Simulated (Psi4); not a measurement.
# BrF (bromine fluoride), step by step

We compute a geometry optimisation (PBE0/def2-SVP), then the harmonic vibrations of BrF (bromine fluoride). 

The results are computed with Psi4 1.11.

**The experiment to reproduce.**

From NIST CCCBDB, for the gas: dipole moment 1.42 D.

How close the calculation comes is told below.

## Step 1: The system as given

The species is BrF (2 atoms), meant as a singlet with charge 0. SMILES: `FBr`. Geometry: relaxed at GFN2-xTB. The run starts from this shape.

Bond lengths: F1–Br2 1.800 Å.

## Step 2: A structure relaxation at PBE0/def2-SVP (density fitting) (run 1)

run.py reads:

```python
import psi4

psi4.set_memory(1600000000)
psi4.set_num_threads(1)
psi4.core.set_output_file('run.log', False)

m = psi4.geometry("""
0 1
F
Br 1 1.79994
symmetry c1
""")

psi4.set_options({
    'basis': 'def2-SVP',
    'reference': 'rks',
    'geom_maxiter': 60,
})

E, wfn = psi4.optimize('pbe0', return_wfn=True)
print(f'pbe0 energy: {E:.10f} Eh')
m.save_xyz_file('final.xyz', False)
```

Command:

```sh
$ python run.py
```

run.log:

```text
[...]
  Running in c1 symmetry.
[...]
  Nuclear repulsion =   92.609098837211249
[...]
  Multiplicity = 1
[...]
  Nalpha       = 22
  Nbeta        = 22
[...]
    Number of basis functions: 46
[...]
   @DF-RKS iter   1: -2672.90941860074281   -1.46829e+00   2.76003e-02 DIIS/ADIIS
[...]
   @DF-RKS iter   6: -2673.13965147498902   -4.54747e-13   9.04356e-09 DIIS
[...]
    Orbital Energies [Eh]
    ---------------------
    Doubly Occupied:
       1A   -483.261821     2A    -62.694323     3A    -56.486498
       4A    -56.479644     5A    -56.479644     6A    -24.799126
       7A     -8.840221     8A     -6.661912     9A     -6.638136
      10A     -6.638136    11A     -2.745986    12A     -2.739219
      13A     -2.739219    14A     -2.720208    15A     -2.720207
      16A     -1.211548    17A     -0.808576    18A     -0.513440
      19A     -0.469526    20A     -0.469526    21A     -0.320461
      22A     -0.320461
[...]
  @DF-RKS Final Energy: -2673.13965147498902
   => Energetics <=
    Nuclear Repulsion Energy =             94.0643307754150442
    One-Electron Energy =               -3907.3944822197227040
    Two-Electron Energy =                1216.6697059291982441
    DFT Exchange-Correlation Energy =     -76.4792059598795930
    Empirical Dispersion Energy =           0.0000000000000000
    VV10 Nonlocal Energy =                  0.0000000000000000
    Total Energy =                      -2673.1396514749890230
[...]
 Multipole Moments:
 ------------------------------------------------------------------------------------
     Multipole            Electronic (a.u.)      Nuclear  (a.u.)        Total (a.u.)
 ------------------------------------------------------------------------------------
 L = 1.  Multiply by 2.5417464519 to convert [e a0] to [Debye]
 Dipole X            :          0.0000000            0.0000000            0.0000000
 Dipole Y            :          0.0000000            0.0000000            0.0000000
 Dipole Z            :          2.1711894           -1.5499848            0.6212047
 Magnitude           :                                                    0.6212047
[...]
  -Total Gradient:
     Atom            X                  Y                   Z
    ------   -----------------  -----------------  -----------------
       1       -0.000000000000     0.000000000000     0.000070338060
       2        0.000000000002     0.000000000001     0.000014496156
[...]
    Final optimized geometry and variables:
    Molecular point group: c1
    Full point group: C_inf_v
    Geometry (in Angstrom), charge = 0, multiplicity = 1:
    F
    BR            1    1.772094
[set-up sections that repeat, and orbital energies of the middle runs, are left out above]
```

Standard output:

```text
Some dependencies such as QCElemental have not yet finished migration to pydantic v2. If issues are encountered please downgrade pydantic or upgrade QCElemental as appropriate
Optimizer: Optimization complete!
pbe0 energy: -2673.1396514750 Eh
```

Run time: 4.5 s. Hardware: 1 thread of Intel Xeon 6975P-C (Granite Rapids), shared host; peak memory 0.29 GiB.

Steps, from the record of the run:

```
step  energy from the first frame kept (eV)  largest force (eV/Å)
   0                                 0.0000                0.6910
   1                                -0.0099                0.0215
   2                                -0.0099                0.0036
```

After the run. Bond lengths: F1–Br2 1.772 Å.

## Step 3: The harmonic vibrations at PBE0/def2-SVP (density fitting) (run 2)

brf.dat reads:

```
memory 1600 mb

molecule geom {
  0 1
  F
  Br 1 1.772094
  symmetry c1
}

set {
  reference                  rks
  t                          400.0
  rotational_symmetry_number 1
}

result = frequency('pbe0/def2-SVP')
```

Command:

```sh
$ psi4 -n 1 brf.dat brf.out
```

brf.out (excerpt; [...] marks lines left out):

```text
[...]
  Running in c1 symmetry.
[...]
  Nuclear repulsion =   94.064322412383319
[...]
  Multiplicity = 1
[...]
  Nalpha       = 22
  Nbeta        = 22
[...]
    Number of basis functions: 46
[...]
   @DF-RKS iter   1: -2672.90908291150845   -1.43842e+00   2.76317e-02 ADIIS/DIIS
[...]
   @DF-RKS iter   9: -2673.13965127695701   -2.50111e-11   6.82576e-09 DIIS
[...]
  @DF-RKS Final Energy: -2673.13965127695701
   => Energetics <=
    Nuclear Repulsion Energy =             94.1002275020823475
    One-Electron Energy =               -3907.4662259053516209
    Two-Electron Energy =                1216.7057632087053207
    DFT Exchange-Correlation Energy =     -76.4794160823924898
    Empirical Dispersion Energy =           0.0000000000000000
    VV10 Nonlocal Energy =                  0.0000000000000000
    Total Energy =                      -2673.1396512769565561
[...]
 Multipole Moments:
 ------------------------------------------------------------------------------------
     Multipole            Electronic (a.u.)      Nuclear  (a.u.)        Total (a.u.)
 ------------------------------------------------------------------------------------
 L = 1.  Multiply by 2.5417464519 to convert [e a0] to [Debye]
 Dipole X            :          0.0000000            0.0000000            0.0000000
 Dipole Y            :         -0.0000000            0.0000000           -0.0000000
 Dipole Z            :          2.1699105           -1.5493935            0.6205170
 Magnitude           :                                                    0.6205170
[...]
  -Total Gradient:
     Atom            X                  Y                   Z
    ------   -----------------  -----------------  -----------------
       1        0.000000000000    -0.000000000000     0.000420888727
       2        0.000000000001    -0.000000000000    -0.000336229325
[...]
  ==> Harmonic Vibrational Analysis <==
[...]
  Freq [cm^-1]                 687.5871
[...]
  IR activ [km/mol]            18.4252
[...]
  Total E_0, Enthalpy at 0 [K]                                                        -2673.13808504 [Eh]
[...]
  Total H, Enthalpy at  400.00 [K]                                                    -2673.13336304 [Eh]
[...]
  Total G, Gibbs energy at  400.00 [K]                                                -2673.16969473 [Eh]
[...]
```

Wall time 9.6 s (1 thread of Intel Xeon 6975P-C (Granite Rapids), shared host); peak memory 0.31 GiB.

## Step 4: Results

```
                                                                    quantity             value
                               run 1, PBE0/def2-SVP: total energy at the end    -2673.13965 Eh
                                         run 1, PBE0/def2-SVP: dipole moment            1.58 D
                                           run 1, PBE0/def2-SVP: HOMO energy          -8.72 eV
                                           run 1, PBE0/def2-SVP: LUMO energy          -3.22 eV
                                         run 1, PBE0/def2-SVP: HOMO–LUMO gap           5.50 eV
                                           run 1, PBE0/def2-SVP: bond length           1.772 Å
                                   run 2, PBE0/def2-SVP: harmonic wavenumber          688 cm⁻¹
                                     run 2, PBE0/def2-SVP: zero-point energy        4.1 kJ/mol
run 2, PBE0/def2-SVP: ideal-gas entropy at 400 K (symmetry number 1 as used)  57.0 cal/(mol K)
```

In words: The optimisation (run 1, PBE0/def2-SVP) took 3 steps and changed the energy by -0.010 eV. The one mode (run 2, PBE0/def2-SVP) is real, so the shape is a minimum at this level. The measured dipole moment is 1.42 D (NIST CCCBDB); the computed value is 0.16 D (11 %) too high.
